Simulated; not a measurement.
# AlGaH (doublet): from Hartree-Fock to the top rungs at scale of all distances = 1.784, 6-31G

How much of the correlation energy of AlGaH (doublet) does each wave-function method recover here?

Program: an electronic-structure code, Gaussian basis. Level of theory: 6-31G, core rule «outside noble gas», up to 19 orbitals frozen. These are calculated values, not measurements.

Plan: UHF; CCSD(T) on ROHF; CCSD(T) on UHF; BCCD(T) on ROHF; CISD; CCSDT(Q) on ROHF; CCSDT(Q) on UHF; CASSCF and MRCISD+Q, 3 electrons in 3 orbitals; CASSCF and NEVPT2, 3 electrons in 3 orbitals; CASSCF and MRCISD+Q, 7 electrons in 9 orbitals; CASSCF and NEVPT4(SD), 7 electrons in 9 orbitals; CASSCF and NEVPT2, 7 electrons in 9 orbitals; Full CI.

21 further runs of the same task are left out: 2 for a known fault of the program, 12 that didn't finish, 7 set aside as unsound or not needed.

**1. The geometry**

The geometry derives from a PBE0/def2-TZVP stationary point (not a proven minimum). All distances are scaled together. No spin-orbit coupling is included. The filled d shell of Ga may be among the frozen orbitals whatever the setting's name suggests; the logs give the count.

3 atoms, charge 0, spin multiplicity 2.

Atoms are counted from 1 here; the program's logs count them from 0.

No contacts short enough for the rule that draws bonds.

In the tables R marks a restricted open-shell determinant and U an unrestricted one; 'pair' is the active space of 3 electrons in 3 orbitals; 'valence' is the active space of 7 electrons in 9 orbitals; energies count from the table's Hartree-Fock row.

**2. UHF**

Contents of in.yaml:

```yaml
crystal:
  periodic: [false, false, false]
  atoms:
    - {symbol: Al, position_ang: [0.000000, 0.000000, 0.623627]}
    - {symbol: Ga, position_ang: [0.000000, 0.000000, -4.140545]}
    - {symbol: H, position_ang: [0.000000, 0.000000, 3.516918]}
basis:
  gaussian: {orbitals: 6-31G}
magnetization: {spin_polarized: true, initial_magnetization: 1}
hamiltonian: {xc: hf}
output: {orbitals: {seedname: orbitals}}
```

Command:

```console
$ dft run in.yaml --threads 1 --pin off --events-out ev --progress --plain --max-ram 2393MiB
```

What it wrote, cut to the lines that bear on the results:

```text
Functional definition: HF
  name "HF"
  cite "Fock, Z. Phys. 61, 126 (1930) doi:10.1007/BF01340294"
  parent pbe
[...]
423 factors; integrals over basis functions are off by at most 2.7e-4 eV
[...]
mean field -58919.75955101 eV, -2165.2612262523 hartree, gradient 2.2e-6 eV, S^2 1.463081; 15 other end points of the search recorded, 0 dependent functions left out
reference -58919.75955101 eV, -2165.2612262523 hartree; 23, 22 occupied and 21, 22 virtual orbitals, 423 factors
Total energy: -58919.75955101 eV, -2165.2612262523 hartree
```

Wall time 7 s (1 thread of Arm Neoverse V1, shared host).

From the report: ⟨S²⟩ of the determinant 1.463 (pure doublet: 0.75). The determinant is far from a pure spin state, so its energy mixes those of several spin states (harmless only where they are near-degenerate, as at dissociation).

**3. CCSD(T) on ROHF**

Changes to in.yaml since step 2:

```diff
@@ -8,4 +8,3 @@
   gaussian: {orbitals: 6-31G}
-magnetization: {spin_polarized: true, initial_magnetization: 1}
-hamiltonian: {xc: hf}
-output: {orbitals: {seedname: orbitals}}
+magnetization: {spin_polarized: false, initial_magnetization: 1}
+correlation: {method: ccsd_t, electrons: outside_noble_gas}
```

Same command.

What it wrote, cut to the lines that bear on the results:

```text
Functional definition: HF
  name "HF"
  cite "Fock, Z. Phys. 61, 126 (1930) doi:10.1007/BF01340294"
  parent pbe
[...]
423 factors; integrals over basis functions are off by at most 2.7e-4 eV
[...]
mean field -58919.21226341 eV, -2165.2411138039 hartree, gradient 3.3e-7 eV, S^2 0.750000; 16 other end points of the search recorded, 0 dependent functions left out
[...]
determinant -58919.21226341 eV, -2165.2411138039 hartree, with singles and doubles -58921.96026851 eV, -2165.3421011285 hartree
determinant -58919.19129859 eV, -2165.2403433611 hartree, with singles and doubles -58921.90044153 eV, -2165.3399025278 hartree
determinant -58918.30378561 eV, -2165.2077278604 hartree, with singles and doubles -58921.28174630 eV, -2165.3171658972 hartree
determinant -58917.39872177 eV, -2165.1744673779 hartree, with singles and doubles -58920.56320943 eV, -2165.2907601545 hartree
[...]
determinant -58919.19129859 eV, -2165.2403433611 hartree, with singles and doubles -58921.89879268 eV, -2165.3398419337 hartree
[...]
determinant -58918.59369462 eV, -2165.2183818200 hartree, with singles and doubles -58921.90252502 eV, -2165.3399790946 hartree
determinant -58918.59369462 eV, -2165.2183818200 hartree, with singles and doubles -58921.89951598 eV, -2165.3398685143 hartree
unrestricted determinant -58919.75955101 eV, -2165.2612262523 hartree, S^2 1.4631
19 core orbitals not correlated: weight in the atoms' cores, before any rotation towards them, 1.000 or more for the frozen orbitals, at most 0.000 for the correlated occupied ones
reference -58919.21226341 eV, -2165.2411138039 hartree; 4, 3 occupied and 21, 22 virtual orbitals, 423 factors
second order -1.59921940 eV of doubles, -0.00484224 eV of singles
cycle   1  -2.74421137 eV  change   -1.9e-6 eV  update   5.0e-6
perturbative correction -0.02907139 eV, -0.0010683537 hartree
Total energy: -58921.98554616 eV, -2165.3430300653 hartree
```

Run time: 16 s. Hardware: 1 thread of Arm Neoverse V1, shared host.

From the report: correlation -2.7733 eV; T1 0.043; largest double amplitude 0.20.

**4. CCSD(T) on UHF**

Changes to in.yaml since step 3:

```diff
@@ -8,3 +8,3 @@
   gaussian: {orbitals: 6-31G}
-magnetization: {spin_polarized: false, initial_magnetization: 1}
+magnetization: {spin_polarized: true, initial_magnetization: 1}
 correlation: {method: ccsd_t, electrons: outside_noble_gas}
```

The command is unchanged.

What it wrote, cut to the lines that bear on the results:

```text
Functional definition: HF
  name "HF"
  cite "Fock, Z. Phys. 61, 126 (1930) doi:10.1007/BF01340294"
  parent pbe
[...]
423 factors; integrals over basis functions are off by at most 2.7e-4 eV
[...]
mean field -58919.75955101 eV, -2165.2612262522 hartree, gradient 2.1e-6 eV, S^2 1.463081; 54 other end points of the search recorded, 0 dependent functions left out
determinant -58919.75955101 eV, -2165.2612262522 hartree, with singles and doubles -58921.86458058 eV, -2165.3385846621 hartree
determinant -58919.74269013 eV, -2165.2606066262 hartree, with singles and doubles -58921.85692234 eV, -2165.3383032269 hartree
determinant -58919.68889329 eV, -2165.2586296289 hartree, with singles and doubles -58921.82689121 eV, -2165.3371996031 hartree
determinant -58919.57293709 eV, -2165.2543683170 hartree, with singles and doubles -58921.79067033 eV, -2165.3358685106 hartree
[...]
determinant -58919.57293709 eV, -2165.2543683170 hartree, with singles and doubles -58921.88709403 eV, -2165.3394120162 hartree
determinant -58919.19864229 eV, -2165.2406132367 hartree, with singles and doubles -58921.89885923 eV, -2165.3398443794 hartree
determinant -58919.21904083 eV, -2165.2413628696 hartree, with singles and doubles -58921.95790526 eV, -2165.3420142807 hartree
19 core orbitals not correlated: weight in the atoms' cores, before any rotation towards them, 1.000 or more for the frozen orbitals, at most 0.000 for the correlated occupied ones
reference -58919.75955101 eV, -2165.2612262522 hartree; 4, 3 occupied and 21, 22 virtual orbitals, 423 factors
second order -1.08159707 eV of doubles, -0.00000000 eV of singles
cycle   1  -2.19140332 eV  change    2.6e-6 eV  update   5.4e-6
[...]
cycle   4  -2.19138611 eV  change    4.5e-6 eV  update   2.2e-6
perturbative correction -0.02968706 eV, -0.0010909794 hartree
Total energy: -58921.98062418 eV, -2165.3428491856 hartree
```

Wall time 34 s (1 thread of Arm Neoverse V1, shared host).

From the report: ⟨S²⟩ of the determinant 1.463 (pure doublet: 0.75); correlation -2.2211 eV; T1 0.114; largest double amplitude 0.25. The determinant is far from a pure spin state, so its energy mixes those of several spin states (harmless only where they are near-degenerate, as at dissociation).

**5. BCCD(T) on ROHF**

Changes to in.yaml since step 4:

```diff
@@ -8,3 +8,3 @@
   gaussian: {orbitals: 6-31G}
-magnetization: {spin_polarized: true, initial_magnetization: 1}
-correlation: {method: ccsd_t, electrons: outside_noble_gas}
+magnetization: {spin_polarized: false, initial_magnetization: 1}
+correlation: {method: bccd_t, electrons: outside_noble_gas}
```

Same command.

What it wrote, cut to the lines that bear on the results:

```text
Functional definition: HF
  name "HF"
  cite "Fock, Z. Phys. 61, 126 (1930) doi:10.1007/BF01340294"
  parent pbe
[...]
423 factors; integrals over basis functions are off by at most 2.7e-4 eV
[...]
mean field -58919.21226341 eV, -2165.2411138039 hartree, gradient 3.3e-7 eV, S^2 0.750000; 16 other end points of the search recorded, 0 dependent functions left out
[...]
determinant -58919.21226341 eV, -2165.2411138039 hartree, with singles and doubles -58921.96026851 eV, -2165.3421011285 hartree
determinant -58919.19129859 eV, -2165.2403433611 hartree, with singles and doubles -58921.90044153 eV, -2165.3399025278 hartree
determinant -58918.30378561 eV, -2165.2077278604 hartree, with singles and doubles -58921.28174630 eV, -2165.3171658972 hartree
determinant -58917.39872177 eV, -2165.1744673779 hartree, with singles and doubles -58920.56320943 eV, -2165.2907601545 hartree
[...]
determinant -58919.19129859 eV, -2165.2403433611 hartree, with singles and doubles -58921.89879268 eV, -2165.3398419337 hartree
[...]
determinant -58918.59369462 eV, -2165.2183818200 hartree, with singles and doubles -58921.90252502 eV, -2165.3399790946 hartree
determinant -58918.59369462 eV, -2165.2183818200 hartree, with singles and doubles -58921.89951598 eV, -2165.3398685143 hartree
unrestricted determinant -58919.75955101 eV, -2165.2612262523 hartree, S^2 1.4631
19 core orbitals not correlated: weight in the atoms' cores, before any rotation towards them, 1.000 or more for the frozen orbitals, at most 0.000 for the correlated occupied ones
reference -58919.21226341 eV, -2165.2411138039 hartree; 4, 3 occupied and 21, 22 virtual orbitals, 423 factors
second order -1.59921940 eV of doubles, -0.00484224 eV of singles
cycle   1  -2.75947672 eV  change   -1.5e-2 eV  update   3.5e-2
[...]
cycle  13  -2.74292025 eV  change   -2.2e-6 eV  update   7.9e-6
perturbative correction -0.02815526 eV, -0.0010346867 hartree
Total energy: -58921.98333892 eV, -2165.3429489504 hartree
```

Wall time 19 s (1 thread of Arm Neoverse V1, shared host).

From the report: correlation -2.7711 eV; largest double amplitude 0.18.

**6. CISD**

Changes to in.yaml since step 5:

```diff
@@ -9,2 +9,2 @@
 magnetization: {spin_polarized: false, initial_magnetization: 1}
-correlation: {method: bccd_t, electrons: outside_noble_gas}
+correlation: {active_space: {ras: {orbitals: [3, 1, 21], electrons: 7, max_holes: 2, max_particles: 2}, fixed_orbitals: true}}
```

Launched as before.

What it wrote, cut to the lines that bear on the results:

```text
Functional definition: HF
  name "HF"
  cite "Fock, Z. Phys. 61, 126 (1930) doi:10.1007/BF01340294"
  parent pbe
[...]
423 factors; integrals over basis functions are off by at most 2.7e-4 eV
[...]
mean field -58919.21226341 eV, -2165.2411138039 hartree, gradient 3.3e-7 eV, S^2 0.750000; 13 other end points of the search recorded, 0 dependent functions left out
reference -58919.21226341 eV, -2165.2411138039 hartree; 23, 22 occupied and 21, 22 virtual orbitals, 423 factors
state -58921.68842359 eV, -2165.3321110122 hartree
Total energy: -58921.68842359 eV, -2165.3321110122 hartree
```

Wall time 3.8 s (1 thread of Arm Neoverse V1, shared host).

From the report: 3,614 determinants.

**7. CCSDT(Q) on ROHF**

Changes to in.yaml since step 6:

```diff
@@ -9,2 +9,2 @@
 magnetization: {spin_polarized: false, initial_magnetization: 1}
-correlation: {active_space: {ras: {orbitals: [3, 1, 21], electrons: 7, max_holes: 2, max_particles: 2}, fixed_orbitals: true}}
+correlation: {method: ccsdt_q, electrons: outside_noble_gas}
```

The command is unchanged.

What it wrote, cut to the lines that bear on the results:

```text
Functional definition: HF
  name "HF"
  cite "Fock, Z. Phys. 61, 126 (1930) doi:10.1007/BF01340294"
  parent pbe
[...]
709 factors; integrals over basis functions are off by at most 1.3e-7 eV
[...]
mean field -58919.21226351 eV, -2165.2411138077 hartree, gradient 1.3e-8 eV, S^2 0.750000; 17 other end points of the search recorded, 0 dependent functions left out
[...]
determinant -58919.21226351 eV, -2165.2411138077 hartree, with singles and doubles -58921.96030752 eV, -2165.3421025622 hartree
determinant -58919.19129920 eV, -2165.2403433834 hartree, with singles and doubles -58921.90047931 eV, -2165.3399039161 hartree
determinant -58918.30381895 eV, -2165.2077290855 hartree, with singles and doubles -58921.28179068 eV, -2165.3171675283 hartree
determinant -58917.39872494 eV, -2165.1744674945 hartree, with singles and doubles -58920.56326370 eV, -2165.2907621486 hartree
[...]
determinant -58919.19129920 eV, -2165.2403433834 hartree, with singles and doubles -58921.89882641 eV, -2165.3398431731 hartree
determinant -58918.59368961 eV, -2165.2183816359 hartree, with singles and doubles -58921.90255937 eV, -2165.3399803568 hartree
determinant -58918.59368961 eV, -2165.2183816359 hartree, with singles and doubles -58921.89954840 eV, -2165.3398697057 hartree
unrestricted determinant -58919.75964599 eV, -2165.2612297427 hartree, S^2 1.4631
19 core orbitals not correlated: weight in the atoms' cores, before any rotation towards them, 1.000 or more for the frozen orbitals, at most 0.000 for the correlated occupied ones
reference -58919.21226351 eV, -2165.2411138077 hartree; 4, 3 occupied and 21, 22 virtual orbitals, 709 factors
second order -1.59929545 eV of doubles, -0.00484224 eV of singles
cycle   1  -2.19528190 eV  change   -5.9e-1 eV  update   1.1e-1
[...]
cycle  31  -2.78423689 eV  change    3.7e-9 eV  update   7.4e-7
perturbative correction -0.00166941 eV, -0.0000613496 hartree
Total energy: -58921.99816981 eV, -2165.3434939757 hartree
```

It took 25 s on 1 thread of Arm Neoverse V1, shared host.

From the report: correlation -2.7859 eV; T1 0.045; largest double amplitude 0.20.

**8. CCSDT(Q) on UHF**

Changes to in.yaml since step 7:

```diff
@@ -8,3 +8,3 @@
   gaussian: {orbitals: 6-31G}
-magnetization: {spin_polarized: false, initial_magnetization: 1}
+magnetization: {spin_polarized: true, initial_magnetization: 1}
 correlation: {method: ccsdt_q, electrons: outside_noble_gas}
```

Same command.

What it wrote, cut to the lines that bear on the results:

```text
Functional definition: HF
  name "HF"
  cite "Fock, Z. Phys. 61, 126 (1930) doi:10.1007/BF01340294"
  parent pbe
[...]
709 factors; integrals over basis functions are off by at most 1.3e-7 eV
[...]
mean field -58919.75964599 eV, -2165.2612297427 hartree, gradient 1.4e-6 eV, S^2 1.463100; 60 other end points of the search recorded, 0 dependent functions left out
determinant -58919.75964599 eV, -2165.2612297427 hartree, with singles and doubles -58921.86462791 eV, -2165.3385864013 hartree
determinant -58919.74273053 eV, -2165.2606081111 hartree, with singles and doubles -58921.85695523 eV, -2165.3383044354 hartree
determinant -58919.68893700 eV, -2165.2586312351 hartree, with singles and doubles -58921.82691939 eV, -2165.3372006388 hartree
determinant -58919.57303207 eV, -2165.2543718077 hartree, with singles and doubles -58921.79071144 eV, -2165.3358700214 hartree
[...]
determinant -58919.57303207 eV, -2165.2543718077 hartree, with singles and doubles -58921.88712804 eV, -2165.3394132659 hartree
determinant -58919.19864401 eV, -2165.2406133000 hartree, with singles and doubles -58921.89889341 eV, -2165.3398456352 hartree
determinant -58919.21904078 eV, -2165.2413628675 hartree, with singles and doubles -58921.95793904 eV, -2165.3420155222 hartree
19 core orbitals not correlated: weight in the atoms' cores, before any rotation towards them, 1.000 or more for the frozen orbitals, at most 0.000 for the correlated occupied ones
reference -58919.75964599 eV, -2165.2612297427 hartree; 4, 3 occupied and 21, 22 virtual orbitals, 709 factors
second order -1.08161805 eV of doubles, -0.00000000 eV of singles
cycle   1  -1.49853197 eV  change   -4.2e-1 eV  update   8.6e-2
[...]
cycle  45  -2.23776869 eV  change    2.4e-7 eV  update   2.3e-7
perturbative correction -0.00131477 eV, -0.0000483168 hartree
Total energy: -58921.99872945 eV, -2165.3435145419 hartree
```

It took 51 s on 1 thread of Arm Neoverse V1, shared host.

From the report: ⟨S²⟩ of the determinant 1.463 (pure doublet: 0.75); correlation -2.2391 eV; T1 0.121; largest double amplitude 0.26. The determinant is far from a pure spin state, so its energy mixes those of several spin states (harmless only where they are near-degenerate, as at dissociation).

**9. CASSCF and MRCISD+Q, 3 electrons in 3 orbitals**

Changes to in.yaml since step 8:

```diff
@@ -8,3 +8,3 @@
   gaussian: {orbitals: 6-31G}
-magnetization: {spin_polarized: true, initial_magnetization: 1}
-correlation: {method: ccsdt_q, electrons: outside_noble_gas}
+magnetization: {spin_polarized: false, initial_magnetization: 1}
+correlation: {method: fic_mrcisd_q, electrons: outside_noble_gas, active_space: {window: {electrons: 3, orbitals: 3}}}
```

Launched as before.

What it wrote, cut to the lines that bear on the results:

```text
Functional definition: HF
  name "HF"
  cite "Fock, Z. Phys. 61, 126 (1930) doi:10.1007/BF01340294"
  parent pbe
[...]
423 factors; integrals over basis functions are off by at most 2.7e-4 eV
[...]
mean field -58919.21226341 eV, -2165.2411138039 hartree, gradient 2.7e-6 eV, S^2 0.750000; 13 other end points of the search recorded, 0 dependent functions left out
reference -58919.21226341 eV, -2165.2411138039 hartree; 23, 22 occupied and 21, 22 virtual orbitals, 423 factors
state -58920.31337147 eV, -2165.2815787786 hartree
contracted CI cycle   1: correlation 0.00000000 eV, 0.0000000000 hartree, residual 6.03e0 eV
contracted CI cycle   2: correlation -1.53917638 eV, -0.0565636885 hartree, residual 1.67e0 eV
contracted CI cycle   3: correlation -1.59335162 eV, -0.0585545921 hartree, residual 4.25e-1 eV
contracted CI cycle   4: correlation -1.59810012 eV, -0.0587290963 hartree, residual 1.58e-1 eV
[...]
contracted CI cycle   9: correlation -2.18561037 eV, -0.0803196995 hartree, residual 5.21e-3 eV
contracted CI cycle  10: correlation -2.18561157 eV, -0.0803197438 hartree, residual 2.70e-3 eV
contracted CI cycle  11: correlation -2.18561194 eV, -0.0803197574 hartree, residual 1.54e-3 eV
contracted CI cycle  12: correlation -2.18561206 eV, -0.0803197616 hartree, residual 8.54e-4 eV
contracted CI cycle  13: correlation -2.18561209 eV, -0.0803197629 hartree, residual 3.87e-4 eV
state -58919.56733679 eV, -2165.2541625098 hartree; corrected -58922.11465759 eV, -2165.3477748226 hartree
state -58919.56733679 eV, -2165.2541625098 hartree; corrected -58922.11465759 eV, -2165.3477748226 hartree
the orbitals are reached from a further start. From the first start the search ends at -58920.31336662 eV, -2165.2815786003 hartree
WARN: the results are in doubt because another end's mean lies 0.746 eV lower, and its corrected mean 0.060 eV higher
Total energy: -58922.11465759 eV, -2165.3477748226 hartree
In doubt: another end's mean lies 0.746 eV lower, and its corrected mean 0.060 eV higher
```

Wall time 8 s (1 thread of Arm Neoverse V1, shared host).

From the report: 2 determinants; active occupations 1.95, 1.00, 0.05. The program marks this result as in doubt; its last lines say why.

**10. CASSCF and NEVPT2, 3 electrons in 3 orbitals**

Changes to in.yaml since step 9:

```diff
@@ -9,2 +9,2 @@
 magnetization: {spin_polarized: false, initial_magnetization: 1}
-correlation: {method: fic_mrcisd_q, electrons: outside_noble_gas, active_space: {window: {electrons: 3, orbitals: 3}}}
+correlation: {method: sc_nevpt2, electrons: outside_noble_gas, active_space: {window: {electrons: 3, orbitals: 3}}}
```

Launched as before.

What it wrote, cut to the lines that bear on the results:

```text
Functional definition: HF
  name "HF"
  cite "Fock, Z. Phys. 61, 126 (1930) doi:10.1007/BF01340294"
  parent pbe
[...]
423 factors; integrals over basis functions are off by at most 2.7e-4 eV
[...]
mean field -58919.21226341 eV, -2165.2411138039 hartree, gradient 2.7e-6 eV, S^2 0.750000; 13 other end points of the search recorded, 0 dependent functions left out
reference -58919.21226341 eV, -2165.2411138039 hartree; 23, 22 occupied and 21, 22 virtual orbitals, 423 factors
state -58920.31337147 eV, -2165.2815787786 hartree
state -58920.31337147 eV, -2165.2815787786 hartree; corrected -58921.32952898 eV, -2165.3189218784 hartree
state -58919.56733679 eV, -2165.2541625098 hartree
state -58919.56733679 eV, -2165.2541625098 hartree; corrected -58920.87051532 eV, -2165.3020534376 hartree
state -58920.31337147 eV, -2165.2815787786 hartree; corrected -58921.32952898 eV, -2165.3189218784 hartree
Total energy: -58921.32952898 eV, -2165.3189218784 hartree
```

It took 7.5 s on 1 thread of Arm Neoverse V1, shared host.

From the report: 5 determinants; active occupations 1.77, 1.00, 0.23.

(Continued in part 2 of 2.)
